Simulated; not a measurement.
# HW2Br: from a guess to a relaxed structure, part 3 of 4

Where does this trial cell of HW2Br go when cell and atoms are let free, and does the end survive a random kick?

DFT PBE, scalar-relativistic, plane waves, PAW. The steps go on from the part before.

## 7. Kicked and relaxed without symmetry

Atoms are moved at random (σ = 0.1 Å a coordinate) and the cell is strained at random (σ = 1.5 % a component).

File input.yaml:

```yaml
crystal:
  lattice:
    - [1.4680988846, -2.6030408764, 0.0310336642]
    - [-4.6191125903, -2.7270649152, 0.0969938043]
    - [0.0763899297, 0.1271054416, -6.9551327123]
  atoms:
    - { symbol: H, position: [0.4792444867, 0.5115209104, 0.9801815216] }
    - { symbol: H, position: [0.99253583, 0.009855344, -0.0167567964] }
    - { symbol: W, position: [0.9794705466, 0.635823596, 0.8487757472] }
    - { symbol: W, position: [0.5235554914, 0.1699210829, 0.8250135402] }
    - { symbol: W, position: [1.0082049605, 0.6773021857, 0.1732374658] }
    - { symbol: W, position: [0.4967516516, 0.1319836232, 0.1855881884] }
    - { symbol: Br, position: [0.5164596277, 0.4909598128, 0.485307118] }
    - { symbol: Br, position: [0.0037774054, 0.0393001117, 0.5186532152] }
basis:
  ecutwfc: 420
kpoints:
  mp_grid: { grid: [8, 4, 4] }
hamiltonian:
  xc: pbe
scf:
  occupations: { method: gaussian, width: 0.2 }
  lower_state_search: "off"
output:
  forces: true
  stress: true
  eigenvalues: true
relax:
  adjacent_minimum: "off"
  f_tol: 0.025
  max_steps: 60
  cell: { stress_tol: 0.25 }
```

Launch:

```console
dft run input.yaml --threads 1 --pin off --max-ram 2560MiB --backend cpu --events-out ev --progress --plain --runs-dir out
```

Standard output:

```text
Warning: RAYON_NUM_THREADS=1 ignored (pool sized by the plan → 1); use --threads N
Engine: dft, x86_64-unknown-linux-gnu
Pseudopotentials: kind: paw
Pseudopotential: H, paw, valence charge 1, recommended cutoff 420 eV (normal), H.paw
Pseudopotential: W, paw, valence charge 14, recommended cutoff 420 eV (normal), W.paw
Pseudopotential: Br, paw, valence charge 7, recommended cutoff 420 eV (normal), Br.paw
Functional definition: PBE
  parameter kappa = 0.804
  parameter beta = 0.06672455060314922
  exchange = pbe_x(kappa = kappa, mu = beta*pi^2/3)
  correlation = pbe_c(beta = beta)
Crystal: 8 atoms, lattice volume = 111.423 Å³
Basis set: ecut = 420 eV, 2165 PW (Γ), exchange–correlation on 40×72×96 points (8 copies of the dense FFT grid, shifted against one another)
Bands: 44, of which v1, the nominal top of the filled ones, is band 36 counted from 1 (35 counted from 0)
Symmetry: 1 space group operations
Space group: P1 (ITA 1), of the structure as read, at distance tolerance 4.8e-5 Å
k-points: 68 of 128 (time reversal used)
Non-local potential: H, projectors of the file, l = 0: 2, l = 1: 1
Non-local potential: W, projectors of the file, l = 0: 3, l = 1: 2, l = 2: 2, l = 3: 1
Non-local potential: Br, projectors of the file, l = 0: 2, l = 1: 2, l = 2: 2
PAW form: soft (Blöchl's): semilocal exchange-correlation on the pseudo side does not see the compensation charge
PAW one-centre angular grid: H, 110 points (default); XC on 64 Gauss nodes
PAW one-centre angular grid: W, 590 points (default); XC on 64 Gauss nodes
PAW one-centre angular grid: Br, 110 points (default); XC on 64 Gauss nodes
Initial density: superposition of atomic densities (neutral atoms: chi_scale 0, normalization atom), corrected by the library's trained network
Initial wavefunctions: pseudopotential atomic-orbital guess
Functional: x = pbe(κ = 0.804, μ = 0.2195149727645171), c = pbe(β = 0.06672455060314922)
SCF iter   1: F=—  HF=-47129.727348 eV  |F-HF|=—  |Δ(HF+E_count)|=         —  Δρ=1.66e-2  dr2=1.04e0  ethr=1.77e-3  ⟨swp⟩=6.8  Hψ=13029  notcnv=0
preconditioner: auto → Kerker (q_TF=auto, 2.537 Å⁻¹)  [metal: Δε(μ)=0.005 eV  Ē_g=6.899 eV  σ=0.200 eV  W_gap=0.01  n_scr=30 (ndim 8)  ℏωp=22.2 eV  f_vac=0.000  D(μ)=5.65/eV (n_scr^D=58)]
SCF iter   2: F=—  HF=-47129.632418 eV  |F-HF|=—  |Δ(HF+E_count)|=   9.49e-2  Δρ=9.55e-3  dr2=3.79e-1  ethr=1.45e-3  ⟨swp⟩=1.0  Hψ=3536  notcnv=0
SCF iter   3: F=—  HF=-47129.578531 eV  |F-HF|=—  |Δ(HF+E_count)|=   5.39e-2  Δρ=1.66e-3  dr2=1.00e-2  ethr=5.27e-4  ⟨swp⟩=2.0  Hψ=3886  notcnv=0
SCF iter   4: F=—  HF=-47129.576471 eV  |F-HF|=—  |Δ(HF+E_count)|=   2.06e-3  Δρ=5.73e-4  dr2=2.10e-3  ethr=1.39e-5  ⟨swp⟩=2.1  Hψ=4314  notcnv=0  defer=14
SCF iter   5: F=—  HF=-47129.576180 eV  |F-HF|=—  |Δ(HF+E_count)|=   2.91e-4  Δρ=2.02e-4  dr2=1.22e-4  ethr=2.92e-6  ⟨swp⟩=2.0  Hψ=3859  notcnv=0  defer=14
SCF iter   6: F=—  HF=-47129.576165 eV  |F-HF|=—  |Δ(HF+E_count)|=   1.54e-5  Δρ=4.98e-5  dr2=5.44e-6  ethr=1.70e-7  ⟨swp⟩=2.0  Hψ=4179  notcnv=0  defer=14
SCF iter   7: F=—  HF=-47129.576159 eV  |F-HF|=—  |Δ(HF+E_count)|=   5.67e-6  Δρ=1.16e-5  dr2=2.66e-7  ethr=7.55e-9  ⟨swp⟩=2.0  Hψ=4334  notcnv=0  defer=68
SCF iter   8: F=-47129.576159 eV  HF=-47129.576159 eV  |F-HF|=6.85e-9  |Δ(HF+E_count)|=   6.45e-9  Δρ=3.12e-6  dr2=1.88e-8  ethr=1.39e-10  ⟨swp⟩=12.2  Hψ=14635  notcnv=0
SCF 1 converged in 8 iterations: F = -47129.576159 eV  dr2 = 1.88e-8
relax step   1: F+E_penalty+E_count = -47129.57615901 eV  Δ(F+E_penalty+E_count) = +0.000e0 eV  max|allowed force component| = 2.629e0 eV/Å  Δτ_max = 0.0000 Å  P = +9.926 GPa  Ω = 111.423 Å³  (8 SCF iters, dr2 threshold 1.00e-7 eV, accepted)
[... from here on, the SCF cycles and remarks between the steps are left out ...]
relax step   2: F+E_penalty+E_count = -47130.29652015 eV  Δ(F+E_penalty+E_count) = -7.204e-1 eV  max|allowed force component| = 8.995e-1 eV/Å  Δτ_max = 0.1950 Å  P = -1.474 GPa  Ω = 116.989 Å³  energy of the carried Pulay correction = -2.693e-3 eV  (7 SCF iters, dr2 threshold 8.00e-7 eV, accepted)
relax step   3: F+E_penalty+E_count = -47131.21979111 eV  Δ(F+E_penalty+E_count) = -9.233e-1 eV  max|allowed force component| = 1.182e0 eV/Å  Δτ_max = 0.1892 Å  P = -0.801 GPa  Ω = 118.000 Å³  energy of the carried Pulay correction = -3.168e-3 eV  (7 SCF iters, dr2 threshold 8.00e-7 eV, accepted)
relax step   4: F+E_penalty+E_count = -47132.41557815 eV  Δ(F+E_penalty+E_count) = -1.196e0 eV  max|allowed force component| = 1.370e0 eV/Å  Δτ_max = 0.1980 Å  P = -1.649 GPa  Ω = 119.967 Å³  energy of the carried Pulay correction = -4.081e-3 eV  (7 SCF iters, dr2 threshold 8.00e-7 eV, accepted)
relax step   5: F+E_penalty+E_count = -47133.30684377 eV  Δ(F+E_penalty+E_count) = -8.913e-1 eV  max|allowed force component| = 7.561e-1 eV/Å  Δτ_max = 0.1947 Å  P = +1.431 GPa  Ω = 119.679 Å³  energy of the carried Pulay correction = -3.948e-3 eV  (7 SCF iters, dr2 threshold 8.00e-7 eV, accepted)
relax step   6: F+E_penalty+E_count = -47133.77801920 eV  Δ(F+E_penalty+E_count) = -4.712e-1 eV  max|allowed force component| = 5.532e-1 eV/Å  Δτ_max = 0.1219 Å  P = +2.417 GPa  Ω = 121.202 Å³  energy of the carried Pulay correction = -4.646e-3 eV  (7 SCF iters, dr2 threshold 8.00e-7 eV, accepted)
relax step   7: F+E_penalty+E_count = -47134.05965664 eV  Δ(F+E_penalty+E_count) = -2.816e-1 eV  max|allowed force component| = 4.229e-1 eV/Å  Δτ_max = 0.1337 Å  P = +0.961 GPa  Ω = 124.896 Å³  energy of the carried Pulay correction = -6.302e-3 eV  (7 SCF iters, dr2 threshold 8.00e-7 eV, accepted)
relax step   8: F+E_penalty+E_count = -47134.13004601 eV  Δ(F+E_penalty+E_count) = -7.039e-2 eV  max|allowed force component| = 2.777e-1 eV/Å  Δτ_max = 0.1835 Å  P = -1.930 GPa  Ω = 128.884 Å³  energy of the carried Pulay correction = -8.032e-3 eV  (7 SCF iters, dr2 threshold 8.00e-7 eV, accepted)
relax step   9: F+E_penalty+E_count = -47134.18077797 eV  Δ(F+E_penalty+E_count) = -5.073e-2 eV  max|allowed force component| = 2.877e-1 eV/Å  Δτ_max = 0.1335 Å  P = +1.581 GPa  Ω = 126.395 Å³  energy of the carried Pulay correction = -6.959e-3 eV  (6 SCF iters, dr2 threshold 8.00e-7 eV, accepted)
relax step  10: F+E_penalty+E_count = -47134.18811073 eV  Δ(F+E_penalty+E_count) = -7.333e-3 eV  max|allowed force component| = 2.065e-1 eV/Å  Δτ_max = 0.0434 Å  P = +1.165 GPa  Ω = 126.512 Å³  energy of the carried Pulay correction = -7.010e-3 eV  (5 SCF iters, dr2 threshold 8.00e-7 eV, accepted)
relax step  11: F+E_penalty+E_count = -47134.19537062 eV  Δ(F+E_penalty+E_count) = -7.260e-3 eV  max|allowed force component| = 2.153e-1 eV/Å  Δτ_max = 0.0537 Å  P = -0.427 GPa  Ω = 127.810 Å³  energy of the carried Pulay correction = -7.572e-3 eV  (6 SCF iters, dr2 threshold 8.00e-7 eV, accepted)
relax step  12: F+E_penalty+E_count = -47134.20274428 eV  Δ(F+E_penalty+E_count) = -7.374e-3 eV  max|allowed force component| = 1.057e-1 eV/Å  Δτ_max = 0.0695 Å  P = +0.277 GPa  Ω = 127.725 Å³  energy of the carried Pulay correction = -7.535e-3 eV  (5 SCF iters, dr2 threshold 8.00e-7 eV, accepted)
relax step  13: F+E_penalty+E_count = -47134.20547831 eV  Δ(F+E_penalty+E_count) = -2.734e-3 eV  max|allowed force component| = 4.025e-2 eV/Å  Δτ_max = 0.0297 Å  P = -0.020 GPa  Ω = 127.850 Å³  energy of the carried Pulay correction = -7.589e-3 eV  (5 SCF iters, dr2 threshold 8.00e-7 eV, accepted)
relax step  14: F+E_penalty+E_count = -47134.20575337 eV  Δ(F+E_penalty+E_count) = -2.751e-4 eV  max|allowed force component| = 2.039e-2 eV/Å  Δτ_max = 0.0090 Å  P = +0.009 GPa  Ω = 127.829 Å³  energy of the carried Pulay correction = -7.580e-3 eV  (5 SCF iters, dr2 threshold 1.01e-7 eV, accepted)
relax step  15: F+E_penalty+E_count = -47134.31716863 eV  Δ(F+E_penalty+E_count) = -1.114e-1 eV  max|allowed force component| = 3.606e-2 eV/Å  Δτ_max = 0.0000 Å  P = +1.146 GPa  Ω = 127.829 Å³  stress off target by 2.97e0 GPa  SCF on the basis re-selected at this cell (its energy is not comparable with the rows above)  (6 SCF iters)
relax step  16: F+E_penalty+E_count = -47134.36051259 eV  Δ(F+E_penalty+E_count) = -4.334e-2 eV  max|allowed force component| = 1.309e-1 eV/Å  Δτ_max = 0.0399 Å  P = +0.332 GPa  Ω = 130.208 Å³  energy of the carried Pulay correction = -1.183e-3 eV  (6 SCF iters, dr2 threshold 8.00e-7 eV, accepted)
relax step  17: F+E_penalty+E_count = -47134.39223622 eV  Δ(F+E_penalty+E_count) = -3.172e-2 eV  max|allowed force component| = 1.487e-1 eV/Å  Δτ_max = 0.0762 Å  P = +0.184 GPa  Ω = 134.591 Å³  energy of the carried Pulay correction = -3.486e-3 eV  (7 SCF iters, dr2 threshold 8.00e-7 eV, accepted)
relax step  18: F+E_penalty+E_count = -47134.41177657 eV  Δ(F+E_penalty+E_count) = -1.954e-2 eV  max|allowed force component| = 2.030e-1 eV/Å  Δτ_max = 0.0842 Å  P = +1.165 GPa  Ω = 138.211 Å³  energy of the carried Pulay correction = -5.468e-3 eV  (6 SCF iters, dr2 threshold 8.00e-7 eV, accepted)
relax step  19: F+E_penalty+E_count = -47134.41842194 eV  Δ(F+E_penalty+E_count) = -6.645e-3 eV  max|allowed force component| = 6.532e-2 eV/Å  Δτ_max = 0.0382 Å  P = -0.235 GPa  Ω = 141.119 Å³  energy of the carried Pulay correction = -7.146e-3 eV  (6 SCF iters, dr2 threshold 8.00e-7 eV, accepted)
relax step  20: F+E_penalty+E_count = -47134.41950654 eV  Δ(F+E_penalty+E_count) = -1.085e-3 eV  max|allowed force component| = 3.841e-2 eV/Å  Δτ_max = 0.0176 Å  P = +0.010 GPa  Ω = 141.954 Å³  energy of the carried Pulay correction = -7.641e-3 eV  (5 SCF iters, dr2 threshold 7.58e-7 eV, accepted)
relax step  21: F+E_penalty+E_count = -47134.41973838 eV  Δ(F+E_penalty+E_count) = -2.318e-4 eV  max|allowed force component| = 2.103e-2 eV/Å  Δτ_max = 0.0097 Å  P = -0.062 GPa  Ω = 142.235 Å³  energy of the carried Pulay correction = -7.808e-3 eV  (6 SCF iters, dr2 threshold 9.22e-8 eV, accepted)
relax step  22: F+E_penalty+E_count = -47134.43027682 eV  Δ(F+E_penalty+E_count) = -1.054e-2 eV  max|allowed force component| = 2.030e-2 eV/Å  Δτ_max = 0.0000 Å  P = -0.041 GPa  Ω = 142.235 Å³  stress off target by 1.18e-1 GPa  SCF on the basis re-selected at this cell (its energy is not comparable with the rows above)  (6 SCF iters)
basis re-selected at this cell: Δ(F+E_penalty+E_count) = -1.054e-2 eV, ΔP = +0.021 GPa vs the last step (what re-selecting the basis moved, of the pressure what is left beyond the Pulay correction that the steps carried, after the strain that the cell walked since its last selection, with what the two solves' SCF thresholds leave and, on support functions, any second-order correction that the steps lacked; it is no measure of the basis error at this ecutwfc). The dense FFT grid was sized anew with the basis: this SCF ran on 24×32×72 points, the steps before it on 24×32×60, so part of this shift can come from that change (see relax.cell in the input reference). This SCF's stress stands 1.18e-1 GPa from its target on what of the cell is left free (relax.cell.stress_tol is 2.50e-1 GPa) and its largest allowed force component is 2.03e-2 eV/Å (relax.f_tol is 2.50e-2 eV/Å): within both
SCF converged after 6 iterations
Free energy (F): -47134.430277 eV
Harris-Foulkes:  -47134.430277 eV  (|F-HF|=1.53e-10)
Internal energy: -47134.372632 eV  (E = F + TS)
E sigma→0 (E₀):  -47134.401454 eV
Entropy (-TS):   -0.057645 eV (-7.206 meV/atom)
Fermi energy:    12.126040 eV
--- Per-component energies (eV) ---
  E_band       = -854.737445
  E_kinetic    = 2094.108087
  E_local      = -10033.247386  (includes V_loc(G=0)·N_el)
  E_nonlocal   = 148.521491
  E_hartree    = 4322.088766
  E_xc         = -1612.033134
  E_vxc        = -1182.407031  (∫ρ·V_xc dr)
  E_paw        = -38745.429798  (= ΣΔE_a)
  E_vpaw       = -525.886435  (= ΣTr[D̂ρ^β])
  E_aug_tail   = -0.002362  (compensation charges beyond the density's cutoff)
  E_ewald      = -3308.378297
  E_smearing   = -0.057645  (= −TS)
  E_closure    = 0.000000  (closes the sum)
  Σ components = -47134.430277   (vs F -47134.430277, Δ=0.00e0)
--- Forces (eV/Å), atoms counted from 1 ---
  atom   1  H      0.00290235     0.00034056    -0.00350690
  atom   2  H     -0.00421767    -0.00214883    -0.00218240
  atom   3  W     -0.01456219    -0.00719802    -0.00468781
  atom   4  W     -0.00829699    -0.00555055    -0.00894977
  atom   5  W      0.00778882     0.00523830    -0.01878969
  atom   6  W      0.01154654     0.00608768     0.01995712
  atom   7  Br    -0.00195149    -0.00147519     0.02030347
  atom   8  Br     0.00678906     0.00470512    -0.00214411
  max |Σ_I F_I| component: 1.58e-6 eV/Å
--- Stress (GPa, compression-positive) ---
       -0.099697       0.013281      -0.019020
        0.013281      -0.107801      -0.005521
       -0.019020      -0.005521       0.083887
  P = ⅓ Tr σ = -0.0412 GPa (-0.412 kbar)
--- Band table (eV; the first three rows and the last of 68) ---
  k-point 0: bands = ["-62.2285", "-62.2003", "-61.9472", "-61.8748", "-26.9776", "-26.8172", "-26.7066", "-26.4993", "-26.4776", "-26.3974", "-26.1615", "-26.0800", "-26.0050", "-25.8840", "-25.8523", "-25.7388", "-5.0477", "-4.8743", "1.5656", "3.6714", "5.0990", "5.9954", "6.3807", "6.8860", "7.7305", "8.2752", "8.5887", "8.7461", "9.1545", "9.6714", "9.9548", "10.0745", "10.4215", "11.2770", "11.5347", "11.9794", "12.4367", "12.7850", "13.6532", "13.7049", "13.9535", "14.4808", "14.5335", "14.8081"]
[... 3 lines left out ...]
--- Relaxed structure (20 steps of the walk, 20 accepted, 2 SCFs on fresh bases) ---
  F+E_penalty+E_count = -47134.43027682 eV   max|allowed force component| = 2.030e-2 eV/Å   (the final SCF, on the basis selected at the relaxed cell)
  cell:  # Å, volume = 142.2348 Å³
    - [1.5702484749022512, -2.716988776877862, 0.006375287414056768]
    - [-4.06995534042819, -2.350782300881123, 0.41191096017738915]
    - [0.41699665886113396, 0.22334226001429047, -9.684874893149487]
  atoms:
    - { symbol: H, position: [0.4997762391107274, 0.6211220201641267, 0.995290864696429] }
    - { symbol: H, position: [1.0000920492353516, 0.14098228324034207, 0.01131159533172375] }
    - { symbol: W, position: [0.999844820073915, 0.7216774206287382, 0.8810747665102252] }
    - { symbol: W, position: [0.49985164002030813, 0.23622292935930425, 0.8752599463907367] }
    - { symbol: W, position: [1.0001931279734695, 0.5432781249139135, 0.12584446450330197] }
    - { symbol: W, position: [0.5001836465979551, 0.008607546919685422, 0.11547053937678867] }
    - { symbol: Br, position: [0.500467633016173, 0.39575832717826065, 0.3335743663416331] }
    - { symbol: Br, position: [-0.00040915612789953074, -0.0009819857043708302, 0.6621734568491607] }
```

It took 8.6 min on 1 thread of Intel Xeon Platinum 8488C (Sapphire Rapids), shared host; peak memory 0.63 GiB.

Relaxation path:

| step | E - E(step 1) (eV/cell) | largest force component (eV/Å) | pressure (GPa) | volume (Å³) |
| --- | --- | --- | --- | --- |
| 1 | 0.0000 | 2.6289 | 9.93 | 111.42 |
| 2 | -0.7204 | 0.8995 | -1.47 | 116.99 |
| 3 | -1.6436 | 1.1825 | -0.80 | 118.00 |
| 4 | -2.8394 | 1.3703 | -1.65 | 119.97 |
| 5 | -3.7307 | 0.7561 | 1.43 | 119.68 |
| 6 | -4.2019 | 0.5532 | 2.42 | 121.20 |
| 7 | -4.4835 | 0.4229 | 0.96 | 124.90 |
| 8 | -4.5539 | 0.2777 | -1.93 | 128.88 |
| 9 | -4.6046 | 0.2877 | 1.58 | 126.40 |
| 10 | -4.6120 | 0.2065 | 1.16 | 126.51 |
| 11 | -4.6192 | 0.2153 | -0.43 | 127.81 |
| 12 | -4.6266 | 0.1057 | 0.28 | 127.73 |
| 13 | -4.6293 | 0.0402 | -0.02 | 127.85 |
| 14 | -4.6296 | 0.0204 | 0.01 | 127.83 |
| 15 | -4.7410 | 0.0361 | 1.15 | 127.83 |
| 16 | -4.7844 | 0.1309 | 0.33 | 130.21 |
| 17 | -4.8161 | 0.1487 | 0.18 | 134.59 |
| 18 | -4.8356 | 0.2030 | 1.16 | 138.21 |
| 19 | -4.8423 | 0.0653 | -0.24 | 141.12 |
| 20 | -4.8433 | 0.0384 | 0.01 | 141.95 |
| 21 | -4.8436 | 0.0210 | -0.06 | 142.23 |
| 22 | -4.8541 | 0.0203 | -0.04 | 142.23 |

Step 1 is the start. Steps 15, 22 each repeat the geometry before them on a plane-wave basis chosen anew, so the energy can jump there without any move.

|  | before | after | change |
| --- | --- | --- | --- |
| a (Å) | 2.989 | 3.138 | +5.0 % |
| b (Å) | 5.365 | 4.718 | -12.1 % |
| c (Å) | 6.957 | 9.696 | +39.4 % |
| α (°) | 92.11 | 97.80 | +6.2 % |
| β (°) | 91.20 | 90.03 | -1.3 % |
| γ (°) | 88.86 | 90.00 | +1.3 % |
| volume (Å³/atom) | 13.93 | 17.78 | +27.7 % |
| shortest distance (Å) | 1.860 | 2.011 | +8.1 % |
| space group (0.01 Å) | P1 | Pm | changed |

The end holds layers, chains or molecules that no bond joins, and this functional has no dispersion term, so the space between them comes out too large.

Change from the reference: -537.8 meV/atom, +23.9 % in volume. At a tolerance of 0.1 Å, which suits this loose relaxation, its space group is Pm. The end is relaxed again on a finer mesh, to see whether the gain is real. In a metal a coarse mesh leaves noise of tens of meV/atom between unlike cells.

## 8. The kicked end on a coarse mesh

The end of the kicked run is made exact in the group found at a tolerance of 0.05 Å and reduced to its primitive cell.

File input.yaml:

```yaml
crystal:
  lattice:
    - [4.7180911965, 0.0, 0.0]
    - [0.0, 3.1381123197, 0.0]
    - [-1.3165266775, 0.0, 9.6066293351]
  atoms:
    - { symbol: H, position: [0.6211220202, 0.5, 0.9952908647] }
    - { symbol: H, position: [0.1409822832, 0.0, 0.0113115953] }
    - { symbol: W, position: [0.7216774206, 0.0, 0.8810747665] }
    - { symbol: W, position: [0.2362229294, 0.5, 0.8752599464] }
    - { symbol: W, position: [0.5432781249, 0.0, 0.1258444645] }
    - { symbol: W, position: [0.0086075469, 0.5, 0.1154705394] }
    - { symbol: Br, position: [0.3957583272, 0.5, 0.3335743663] }
    - { symbol: Br, position: [0.9990180143, 0.0, 0.6621734568] }
basis:
  ecutwfc: 420
kpoints:
  mp_grid: { grid: [4, 6, 2] }
hamiltonian:
  xc: pbe
scf:
  occupations: { method: gaussian, width: 0.1 }
  lower_state_search: "off"
output:
  forces: true
  stress: true
  eigenvalues: true
```

Launch:

```console
dft run input.yaml --threads 1 --pin off --max-ram 2560MiB --backend cpu --events-out ev --progress --plain --runs-dir out
```

Standard output, shortened:

```text
Warning: RAYON_NUM_THREADS=1 ignored (pool sized by the plan → 1); use --threads N
[...]
[... 5 set-up lines as earlier in the session ...]
[...]
Crystal: 8 atoms, lattice volume = 142.235 Å³
[...]
  atom   5  W      0.17800539     0.00000000     0.03170590
  atom   6  W     -0.05845792     0.00000000    -0.02805853
  atom   7  Br    -0.00688109     0.00000000    -0.00104826
  atom   8  Br    -0.02762640     0.00000000     0.05303107
[...]
--- Stress (GPa, compression-positive) ---
       -0.323544       0.000000       0.306801
        0.000000       0.272332       0.000000
        0.306800       0.000000       0.043046
  P = ⅓ Tr σ = -0.0027 GPa (-0.027 kbar)
--- Band table (eV; the first three rows and the last of 24) ---
[...]
```

Wall time 11 s (1 thread of Intel Xeon Platinum 8488C (Sapphire Rapids), shared host); peak memory 0.45 GiB.

The probe gives pressure 0.0 GPa, largest force 0.18 eV/Å, gap on this mesh none (metal). The coarse relaxation is skipped.

[end of part 3 of 4]
